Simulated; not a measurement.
# HfC: single points about a listed cell, part 2 of 2

How do energy, forces, pressure and gap of HfC change under further strains and shifts, swapped elements, distortions that keep the symmetry, other functionals? Each case is one self-consistent run.

DFT PBE, scalar-relativistic, plane waves, PAW.

### Step 6. The same system, input altered

The input, input.yaml:

```yaml
crystal:
  lattice:
    - [0.0, 2.1903632331, 2.1903632331]
    - [2.1903632331, 0.0, 2.1903632331]
    - [2.1903632331, 2.1903632331, 0.0]
  atoms:
    - { symbol: Au, position: [0.5, 0.5, 0.5] }
    - { symbol: C, position: [0.0, 0.0, 0.0] }
basis:
  ecutwfc: 420
kpoints:
  mp_grid: { grid: [1, 1, 1] }
hamiltonian:
  xc: pbe
scf:
  occupations: { method: gaussian, width: 0.1 }
  max_iter: 80
output:
  forces: true
  eigenvalues: true
  stress: true
```

Started as:

```
$ dft run input.yaml --threads 1 --pin off --max-ram 1331MiB --backend cpu --events-out ev --progress --plain --runs-dir out
```

Log, shortened:

```text
Warning: RAYON_NUM_THREADS=1 ignored (pool sized by the plan → 1); use --threads N
[...]
Pseudopotentials: kind: paw
Pseudopotential: Au, paw, valence charge 19, recommended cutoff 420 eV (normal), Au.paw
Pseudopotential: C, paw, valence charge 4, recommended cutoff 420 eV (normal), C.paw
Functional definition: PBE
[...]
Crystal: 2 atoms, lattice volume = 21.017 Å³
Basis set: ecut = 420 eV, 411 PW (Γ), exchange–correlation on 48×48×48 points (8 copies of the dense FFT grid, shifted against one another)
Bands: 16, of which v1, the nominal top of the filled ones, is band 12 counted from 1 (11 counted from 0)
Symmetry: 48 space group operations
Space group: Fm-3m (ITA 225), of the structure as read, at distance tolerance 2.8e-5 Å
k-points: 1
[...]
SCF iter   1: F=—  HF=-13393.748435 eV  |F-HF|=—  |Δ(HF+E_count)|=         —  Δρ=7.50e-2  dr2=4.96e-1  ethr=1.77e-3  ⟨swp⟩=3.0  Hψ=65  notcnv=0
[...]
SCF iter   7: F=-13393.629953 eV  HF=-13393.629953 eV  |F-HF|=1.97e-9  |Δ(HF+E_count)|=   3.97e-8  Δρ=4.20e-6  dr2=2.47e-9  ethr=4.35e-10  ⟨swp⟩=5.0  Hψ=80  notcnv=0
[...]
SCF converged after 7 iterations
Free energy (F): -13393.629953 eV
[...]
E sigma→0 (E₀):  -13393.545325 eV
Entropy (-TS):   -0.169257 eV (-84.628 meV/atom)
Fermi energy:    20.968655 eV
[...]
--- Forces (eV/Å), atoms counted from 1 ---
  atom   1  Au     0.00000000    -0.00000000     0.00000000
  atom   2  C     -0.00000000    -0.00000000     0.00000000
[...]
--- Stress (GPa, compression-positive) ---
       -8.247888       0.000000       0.000000
        0.000000      -8.247888       0.000000
        0.000000       0.000000      -8.247888
  P = ⅓ Tr σ = -8.2479 GPa (-82.479 kbar)
--- Band table (eV) ---
  k-point 0: bands = ["-84.7046", "-36.1295", "-36.1295", "-36.1295", "5.7580", "15.7863", "15.7863", "15.7863", "16.6233", "16.6233", "20.9687", "20.9687", "20.9687", "27.6354", "33.8505", "41.0618"]
```

Wall time 1.6 s (1 thread of an x86-64 CPU, shared host); peak memory 0.27 GiB.

### Step 7. Can this result be trusted?

This run ends as converged. It gives a pressure of -8 GPa, far from the sound run.

In the input, kpoints.mp_grid.grid is [1, 1, 1]. The zone is sampled at a single point, which suits only large cells or molecules.

To undo it: set kpoints.mp_grid.grid to [16, 16, 16].

```
    run     ending  energy change  pressure (GPa)  gap (eV)  force (eV/Å)  cycles   time
 step 5  converged              0            44.6      0.00          0.00       6   11 s
altered  converged  +1.02 eV/atom            -8.2      0.00          0.00       7  1.6 s
```

Changing the k-point mesh moves the energy by +1.02 eV/atom, and the pressure goes from 44.6 to -8.2 GPa. The energy is not variational in the mesh, so the sign tells nothing.

### Step 8. A change within a subgroup

Against the listed cell: strain xx, yy, zz, yz, xz, xy = +1.1, +1.1, +1.1, -6.0, +6.0, +6.0 %; atoms moved by 0.06 Å root mean square, at most 0.06 Å.

The input, input.yaml:

```yaml
crystal:
  lattice:
    - [0.279, 2.21100525, 2.21100525]
    - [2.49000525, 0.0, 2.49000525]
    - [2.49000525, 2.49000525, 0.0]
  atoms:
    - { symbol: Hf, position: [0.5223490427, 0.4925503191, 0.4925503191] }
    - { symbol: C, position: [-0.0223490427, 0.0074496809, 0.0074496809] }
basis:
  ecutwfc: 420
kpoints:
  mp_grid: { grid: [16, 15, 15] }
hamiltonian:
  xc: pbe
scf:
  occupations: { method: gaussian, width: 0.1 }
output:
  forces: true
  stress: true
  eigenvalues: true
```

Started as:

```
$ dft run input.yaml --threads 1 --pin off --max-ram 1331MiB --backend cpu --events-out ev --progress --plain --runs-dir out
```

Log, shortened:

```text
Warning: crystal.symmetry: narrowed to the stabiliser of the k-point mesh — unitary ops 6 → 2; excluded 4 operations that carry a point of the 16×15×15 mesh (shift [0, 0, 0]) off the mesh (the run samples exactly the mesh kpoints.mp_grid names, as under crystal.symmetry.detect: false, and [...]
Warning: RAYON_NUM_THREADS=1 ignored (pool sized by the plan → 1); use --threads N
[...]
[... 4 set-up lines as earlier in the session ...]
[...]
Crystal: 2 atoms, lattice volume = 25.687 Å³
Basis set: ecut = 420 eV, 499 PW (Γ), exchange–correlation on 48×48×48 points (8 copies of the dense FFT grid, shifted against one another)
Bands: 19, of which v1, the nominal top of the filled ones, is band 15 counted from 1 (14 counted from 0)
Symmetry: 2 space group operations
k-points: 968 of 3600 (time reversal used)
[...]
SCF iter   1: F=—  HF=-15973.615661 eV  |F-HF|=—  |Δ(HF+E_count)|=         —  Δρ=2.24e-3  dr2=7.01e-4  ethr=1.77e-3  ⟨swp⟩=4.4  Hψ=72586  notcnv=0
[...]
SCF iter   6: F=-15973.615553 eV  HF=-15973.615553 eV  |F-HF|=2.00e-8  |Δ(HF+E_count)|=   8.16e-8  Δρ=1.77e-5  dr2=8.05e-8  ethr=3.33e-10  ⟨swp⟩=3.5  Hψ=81420  notcnv=0
[...]
SCF converged after 6 iterations
Free energy (F): -15973.615553 eV
[...]
E sigma→0 (E₀):  -15973.614681 eV
Entropy (-TS):   -0.001745 eV (-0.873 meV/atom)
Fermi energy:    20.045716 eV
[...]
--- Forces (eV/Å), atoms counted from 1 ---
  atom   1  Hf     0.18289643    -0.18869095    -0.18869095
  atom   2  C     -0.18287609     0.18867207     0.18867207
[...]
--- Stress (GPa, compression-positive) ---
       -4.409681     -14.315036     -14.315036
      -14.315036      -4.312265      14.353589
      -14.315036      14.353589      -4.312265
  P = ⅓ Tr σ = -4.3447 GPa (-43.447 kbar)
--- Band table (eV; the first three rows and the last of 968) ---
  k-point 0: bands = ["-41.5919", "-10.0572", "-10.0565", "-9.9740", "7.4419", "8.4414", "8.4503", "8.4505", "8.4978", "8.5293", "8.5293", "8.5351", "19.8307", "19.8309", "20.5086", "20.5086", "21.1402", "22.5402", "23.5349"]
[...]
```

Wall time 82 s (1 thread of an x86-64 CPU, shared host); peak memory 0.77 GiB.

Sizes of the forces (eV/Å): Hf1 0.32, C2 0.32.

### Step 9. Another functional, on a distorted cell: r2SCAN

What differs from the listed cell: strain xx, yy, zz, yz, xz, xy = -1.4, -1.4, -1.4, +0.0, +0.0, +0.0 %.

The input, input.yaml:

```yaml
crystal:
  lattice:
    - [0.0, 2.29338, 2.29338]
    - [2.29338, 0.0, 2.29338]
    - [2.29338, 2.29338, 0.0]
  atoms:
    - { symbol: Hf, position: [0.5, 0.5, 0.5] }
    - { symbol: C, position: [0.0, 0.0, 0.0] }
basis:
  ecutwfc: 500
kpoints:
  mp_grid: { grid: [16, 16, 16] }
hamiltonian:
  xc: r2scan
scf:
  occupations: { method: gaussian, width: 0.1 }
output:
  forces: true
  stress: true
  eigenvalues: true
  populations: true
```

Started as:

```
$ dft run input.yaml --threads 1 --pin off --max-ram 1331MiB --backend cpu --events-out ev --progress --plain --runs-dir out
```

Log, shortened:

```text
Warning: RAYON_NUM_THREADS=1 ignored (pool sized by the plan → 1); use --threads N
[...]
[... 1 set-up line as earlier in the session ...]
Pseudopotential: Hf, paw, valence charge 26, recommended cutoff 500 eV (meta_gga), Hf.paw
Pseudopotential: C, paw, valence charge 4, recommended cutoff 500 eV (meta_gga), C.paw
Functional definition: r2SCAN
[...]
Crystal: 2 atoms, lattice volume = 24.124 Å³
Basis set: ecut = 500 eV, 609 PW (Γ), exchange–correlation on 96×96×96 points (64 copies of the dense FFT grid, shifted against one another)
Bands: 19, of which v1, the nominal top of the filled ones, is band 15 counted from 1 (14 counted from 0)
[... 2 set-up lines as earlier in the session ...]
k-points: 145 of 4096
[...]
SCF converged after 8 iterations
Free energy (F): -15986.877223 eV
[...]
E sigma→0 (E₀):  -15986.876283 eV
Entropy (-TS):   -0.001879 eV (-0.939 meV/atom)
Fermi energy:    20.995356 eV
[...]
--- Forces (eV/Å), atoms counted from 1 ---
  atom   1  Hf     0.00000000    -0.00000000    -0.00000000
  atom   2  C     -0.00000000     0.00000000    -0.00000000
[...]
--- Stress (GPa, compression-positive) ---
        9.195425       0.000000       0.000000
       -0.000000       9.195425      -0.000000
        0.000000      -0.000000       9.195425
  P = ⅓ Tr σ = 9.1954 GPa (91.954 kbar)
--- Band table (eV; the first three rows and the last of 145) ---
  k-point 0: bands = ["-41.7764", "-9.5501", "-9.5501", "-9.5501", "7.7216", "9.8038", "9.8038", "9.8038", "9.8108", "9.9094", "9.9094", "9.9094", "22.0701", "22.0701", "22.0701", "22.5939", "22.5939", "22.5939", "24.6326"]
[...]
--- Löwdin populations: 2 sites ---
  site symbol       q [e]
     0     Hf     25.2080
     1      C      4.7522
  spilling = 0.001327 (of n_electrons = 30.000000)
```

Wall time 28 s (1 thread of an x86-64 CPU, shared host); peak memory 0.44 GiB.

Per atom:

```
atom  Löwdin electrons
 Hf1             25.21
  C2              4.75
```

### Step 10. A change within the space group

The change: strain xx, yy, zz, yz, xz, xy = +0.9, +0.9, +0.9, +0.0, +0.0, +0.0 %.

The input, input.yaml:

```yaml
crystal:
  lattice:
    - [0.0, 2.34613425, 2.34613425]
    - [2.34613425, 0.0, 2.34613425]
    - [2.34613425, 2.34613425, 0.0]
  atoms:
    - { symbol: Hf, position: [0.5, 0.5, 0.5] }
    - { symbol: C, position: [0.0, 0.0, 0.0] }
basis:
  ecutwfc: 420
kpoints:
  mp_grid: { grid: [16, 16, 16] }
hamiltonian:
  xc: pbe
scf:
  occupations: { method: gaussian, width: 0.1 }
output:
  forces: true
  stress: true
  eigenvalues: true
  populations: true
```

Started as:

```
$ dft run input.yaml --threads 1 --pin off --max-ram 1331MiB --backend cpu --events-out ev --progress --plain --runs-dir out
```

Log, shortened:

```text
Warning: RAYON_NUM_THREADS=1 ignored (pool sized by the plan → 1); use --threads N
[...]
[... 4 set-up lines as earlier in the session ...]
[...]
Crystal: 2 atoms, lattice volume = 25.828 Å³
Basis set: ecut = 420 eV, 531 PW (Γ), exchange–correlation on 48×48×48 points (8 copies of the dense FFT grid, shifted against one another)
Bands: 19, of which v1, the nominal top of the filled ones, is band 15 counted from 1 (14 counted from 0)
[... 1 set-up line as earlier in the session ...]
Space group: Fm-3m (ITA 225), of the structure as read, at distance tolerance 3.0e-5 Å
k-points: 145 of 4096
[...]
SCF iter   1: F=—  HF=-15974.129811 eV  |F-HF|=—  |Δ(HF+E_count)|=         —  Δρ=1.95e-3  dr2=1.05e-3  ethr=1.77e-3  ⟨swp⟩=4.6  Hψ=11015  notcnv=0
[...]
SCF converged after 6 iterations
Free energy (F): -15974.129586 eV
[...]
E sigma→0 (E₀):  -15974.128545 eV
Entropy (-TS):   -0.002082 eV (-1.041 meV/atom)
Fermi energy:    19.534278 eV
[...]
--- Forces (eV/Å), atoms counted from 1 ---
  atom   1  Hf     0.00000000    -0.00000000     0.00000000
  atom   2  C     -0.00000000     0.00000000     0.00000000
[...]
--- Stress (GPa, compression-positive) ---
       -5.812528      -0.000000       0.000000
       -0.000000      -5.812528       0.000000
       -0.000000       0.000000      -5.812528
  P = ⅓ Tr σ = -5.8125 GPa (-58.125 kbar)
--- Band table (eV; the first three rows and the last of 145) ---
  k-point 0: bands = ["-41.6981", "-10.1575", "-10.1575", "-10.1575", "7.3508", "8.3335", "8.3449", "8.3449", "8.3449", "8.4165", "8.4165", "8.4165", "20.5662", "20.5662", "20.5662", "20.8990", "20.8990", "20.8990", "22.8253"]
[...]
--- Löwdin populations: 2 sites ---
  site symbol       q [e]
     0     Hf     25.2187
     1      C      4.7400
  spilling = 0.001377 (of n_electrons = 30.000000)
```

It took 13 s on 1 thread of an x86-64 CPU, shared host; peak memory 0.36 GiB.

Site by site:

```
atom  Löwdin electrons
 Hf1             25.22
  C2              4.74
```

### Step 11. Results

What follows sums up all 2 parts.

```
step                                             case  energy (meV/atom)  pressure (GPa)  largest force (eV/Å)  gap on the mesh (eV)
   2              functional and cell changed: PBEsol                n/a            11.2                  0.00                  0.00
   5      one element swapped, cell strained: Hf → Au                n/a            44.6                  0.00                  0.00
   8                       a change within a subgroup               +0.0            -4.3                  0.32                  0.00
   9  another functional, on a distorted cell: r2SCAN                n/a             9.2                  0.00                  0.00
  10                  a change within the space group            -256.9*            -5.8                  0.00                  0.00
```

Energies are counted from step 8, with the smearing taken to zero; a star marks another k mesh, which can shift energies by itself, so starred rows don't rank against the others. Other atoms or functionals have another zero of energy (n/a). A gap of 0.00 means none on the mesh at this level.

What this shows: Among the distorted cells of the listed formula and level the largest force, 0.32 eV/Å, comes in step 8, shared by 2 atoms. The distorted cells of the listed formula and level show no gap on the mesh. Spin-orbit coupling is left out for Au, Hf.
